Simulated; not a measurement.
# BH₃Br (doublet): correlated methods under varied settings at distance Br1–H2 along a hydrogen transfer = 1.421 Å

Aim: run BH₃Br (doublet) at one geometry under a spread of methods and options, and see what each costs and gives.

Method: the settings change from run to run; program: unnamed code, Gaussian basis.

8 further runs of the same task are left out: 2 for a mislabelled method, 6 that didn't finish.

## 1. The system

The geometry derives from fragments relaxed apart (PBE0/def2-TZVP) and kept rigid, so it is no stationary point. A hydrogen atom is moved between rigid fragments. No spin-orbit coupling is included. The filled d shell of Br may be among the frozen orbitals whatever the setting's name suggests; the logs give the count.

5 atoms, charge 0, spin multiplicity 2.

Atoms are counted from 1 here; the program's logs count them from 0.

Bond lengths: Br1–H2 1.421 Å, B3–H4 1.191 Å, B3–H5 1.191 Å. Angles: H4–B3–H5 129.4°.

## 2. MP2 on ROHF/cc-pVDZ

Contents of in.yaml:

```yaml
crystal:
  periodic: [false, false, false]
  atoms:
    - {symbol: Br, position_ang: [-0.475320, 0.000000, 0.000000]}
    - {symbol: H, position_ang: [0.945280, 0.000000, 0.000000]}
    - {symbol: B, position_ang: [2.806680, 0.000000, 0.000000]}
    - {symbol: H, position_ang: [3.315753, 0.000000, 1.077008]}
    - {symbol: H, position_ang: [3.315753, 0.000000, -1.077008]}
basis:
  gaussian: {orbitals: cc-pVDZ}
magnetization: {spin_polarized: false, initial_magnetization: 1}
correlation: {method: mp2, electrons: outside_noble_gas}
```

On the command line:

```
$ dft run in.yaml --threads 1 --pin off --events-out ev --progress --plain --max-ram 2393MiB
```

The program printed:

```text
Functional definition: HF
  name "HF"
  cite "Fock, Z. Phys. 61, 126 (1930) doi:10.1007/BF01340294"
  parent pbe
  exchange = exact_x
  correlation = 0
579 factors; integrals over basis functions are off by at most 1.9e-3 eV
mean field evaluation 1: about -70713.4715 eV, gradient 1.3e1 eV
mean field evaluation 2: about -70713.4827 eV, gradient 1.3e1 eV
mean field evaluation 4: about -70714.5940 eV, gradient 1.6e0 eV
mean field evaluation 8: about -70714.6209 eV, gradient 9.3e-2 eV
mean field evaluation 16: about -70714.4842 eV, gradient 2.3e0 eV
mean field -70714.62098144 eV, -2598.7143889761 hartree, gradient 2.0e-6 eV, S^2 0.750000; 2 other end points of the search recorded, 0 dependent functions left out
mean field evaluation 32: about -70714.6966 eV, gradient 5.0e-3 eV
15 core orbitals not correlated: weight in the atoms' cores, before any rotation towards them, 1.000 or more for the frozen orbitals, at most 0.000 for the correlated occupied ones
reference -70714.62098144 eV, -2598.7143889761 hartree; 7, 6 occupied and 34, 35 virtual orbitals, 579 factors
second order -5.44179115 eV of doubles, -0.03984785 eV of singles
Total energy: -70720.10262043 eV, -2598.9158354937 hartree
```

It took 1.4 s on 1 thread of Arm Neoverse V1, shared host.

## 3. MRCISD+Q(5,4)/STO-3G

in.yaml, as its differences from that of step 2:

```diff
@@ -9,4 +9,5 @@
 basis:
-  gaussian: {orbitals: cc-pVDZ}
+  gaussian: {orbitals: STO-3G}
 magnetization: {spin_polarized: false, initial_magnetization: 1}
-correlation: {method: mp2, electrons: outside_noble_gas}
+correlation: {method: fic_mrcisd_q, electrons: valence, active_space: {window: {electrons: 5, orbitals: 4}, states: [{multiplicity: 2, weights: [1, 1, 1]}], root: 2}}
+scf: {lower_state_search: light}
```

The command is unchanged.

The program printed (excerpt; [...] marks lines left out):

```text
Functional definition: HF
  name "HF"
  cite "Fock, Z. Phys. 61, 126 (1930) doi:10.1007/BF01340294"
  parent pbe
[...]
324 factors; integrals over basis functions are off by at most 5.8e-8 eV
[...]
mean field -69950.50147011 eV, -2570.6335148738 hartree, gradient 1.4e-6 eV, S^2 0.750000; 0 other end points of the search recorded, 0 dependent functions left out
reference -69950.50147011 eV, -2570.6335148738 hartree; 22, 21 occupied and 4, 5 virtual orbitals, 324 factors
state -69949.93759169 eV, -2570.6127927239 hartree
state -69948.63426749 eV, -2570.5648964432 hartree
state -69944.72852859 eV, -2570.4213631858 hartree
contracted CI cycle   1: correlation 0.00000000 eV, 0.0000000000 hartree, residual 8.44e0 eV
contracted CI cycle   2: correlation -2.02650220 eV, -0.0744725821 hartree, residual 1.69e0 eV
[...]
contracted CI cycle   1: correlation 0.00000000 eV, 0.0000000000 hartree, residual 9.04e0 eV
contracted CI cycle   2: correlation -2.02691774 eV, -0.0744878531 hartree, residual 2.89e0 eV
contracted CI cycle   3: correlation -2.24279179 eV, -0.0824210782 hartree, residual 7.56e-1 eV
contracted CI cycle   4: correlation -2.25751529 eV, -0.0829621567 hartree, residual 2.59e-1 eV
contracted CI cycle   5: correlation -2.25892547 eV, -0.0830139797 hartree, residual 8.11e-2 eV
contracted CI cycle   6: correlation -2.25905405 eV, -0.0830187050 hartree, residual 2.31e-2 eV
contracted CI cycle   7: correlation -2.25906676 eV, -0.0830191720 hartree, residual 7.07e-3 eV
contracted CI cycle   8: correlation -2.25906794 eV, -0.0830192155 hartree, residual 2.90e-3 eV
contracted CI cycle   9: correlation -2.25906812 eV, -0.0830192221 hartree, residual 8.15e-4 eV
state -69944.72852859 eV, -2570.4213631858 hartree; corrected -69947.18205457 eV, -2570.5115286025 hartree
Total energy: -69947.18205457 eV, -2570.5115286025 hartree
```

Wall time 1.3 s (1 thread of Arm Neoverse V1, shared host).

From the report: 6 determinants; active occupations (of the averaged states) 1.99, 1.67, 1.00, 0.34.

## 4. MP2 on ROHF/cc-pVDZ

in.yaml, as its differences from that of step 3:

```diff
@@ -9,5 +9,5 @@
 basis:
-  gaussian: {orbitals: STO-3G}
+  gaussian: {orbitals: cc-pVDZ}
 magnetization: {spin_polarized: false, initial_magnetization: 1}
-correlation: {method: fic_mrcisd_q, electrons: valence, active_space: {window: {electrons: 5, orbitals: 4}, states: [{multiplicity: 2, weights: [1, 1, 1]}], root: 2}}
-scf: {lower_state_search: light}
+correlation: {method: mp2, electrons: valence}
+accuracy: high
```

Same command.

The program printed (excerpt; [...] marks lines left out):

```text
Functional definition: HF
  name "HF"
  cite "Fock, Z. Phys. 61, 126 (1930) doi:10.1007/BF01340294"
  parent pbe
[...]
1124 factors; integrals over basis functions are off by at most 4.6e-9 eV
[...]
mean field -70714.62100818 eV, -2598.7143899590 hartree, gradient 1.4e-8 eV, S^2 0.750000; 2 other end points of the search recorded, 0 dependent functions left out
[...]
10 core orbitals not correlated: weight in the atoms' cores, before any rotation towards them, 1.000 or more for the frozen orbitals, at most 0.000 for the correlated occupied ones
reference -70714.62100818 eV, -2598.7143899590 hartree; 12, 11 occupied and 34, 35 virtual orbitals, 1124 factors
second order -5.81800690 eV of doubles, -0.03988736 eV of singles
Total energy: -70720.47890244 eV, -2598.9296636025 hartree
```

Wall time 2.3 s (1 thread of Arm Neoverse V1, shared host).

## 5. CCSDT on ROHF/STO-3G

in.yaml, as its differences from that of step 4:

```diff
@@ -9,5 +9,6 @@
 basis:
-  gaussian: {orbitals: cc-pVDZ}
+  gaussian: {orbitals: STO-3G}
 magnetization: {spin_polarized: false, initial_magnetization: 1}
-correlation: {method: mp2, electrons: valence}
-accuracy: high
+hamiltonian: {pseudopotentials: {relativity: scalar}}
+correlation: {method: ccsdt, electrons: all}
+scf: {lower_state_search: off}
```

The command is unchanged.

The program printed (excerpt; [...] marks lines left out):

```text
Functional definition: HF
  name "HF"
  cite "Fock, Z. Phys. 61, 126 (1930) doi:10.1007/BF01340294"
  parent pbe
[...]
324 factors; integrals over basis functions are off by at most 4.4e-8 eV
[...]
mean field -70614.96225547 eV, -2595.0519983481 hartree, gradient 1.4e-6 eV, S^2 0.750000; 0 other end points of the search recorded, 0 dependent functions left out
reference -70614.96225547 eV, -2595.0519983481 hartree; 22, 21 occupied and 4, 5 virtual orbitals, 324 factors
second order -1.07627081 eV of doubles, -0.01874710 eV of singles
cycle   1  -1.43162181 eV  change   -3.4e-1 eV  update   4.9e-2
[...]
cycle  12  -1.64733784 eV  change    1.7e-6 eV  update   2.6e-6
Total energy: -70616.60959331 eV, -2595.1125368971 hartree
Relativity: scalar
Checks for a lower state left out: stability, starts, cluster_reference, orbital_swaps, neighbouring_geometries, increment
```

It took 9.5 s on 1 thread of Arm Neoverse V1, shared host; peak memory 0.25 GiB.

From the report: correlation -1.6473 eV; T1 0.006; largest double amplitude 0.07.

## 6. The runs in one table

Where basis and cores are those of an earlier UCCSDT(Q)/cc-pVDZ run (-70721.1674 eV), and the state is the same kind, the miss against it is given.

```
                                              level         correlated  functions  energy (eV)  from UCCSDT(Q) (meV)   time
                                MP2 on ROHF/cc-pVDZ  outside noble gas         56  -70720.1026                1064.8  1.4 s
MRCISD+Q(5,4)/STO-3G (excited root 2 of an average)            valence         26  -69947.1821                        1.3 s
                                MP2 on ROHF/cc-pVDZ            valence         56  -70720.4789                        2.3 s
              CCSDT on ROHF/STO-3G (relativity set)                all         26  -70616.6096                        9.5 s
```

## 7. What came out

```
quantity                                                       value
    runs                                                           4
quickest  MRCISD+Q(5,4)/STO-3G (excited root 2 of an average), 1.3 s
 slowest                CCSDT on ROHF/STO-3G (relativity set), 9.5 s
```

In words: Total energies in different bases, with other cores or another treatment of relativity can't be set against each other. CCSDT on ROHF/STO-3G (relativity set) took 8 times as long as MRCISD+Q(5,4)/STO-3G (excited root 2 of an average); the jobs differ in more than the method.
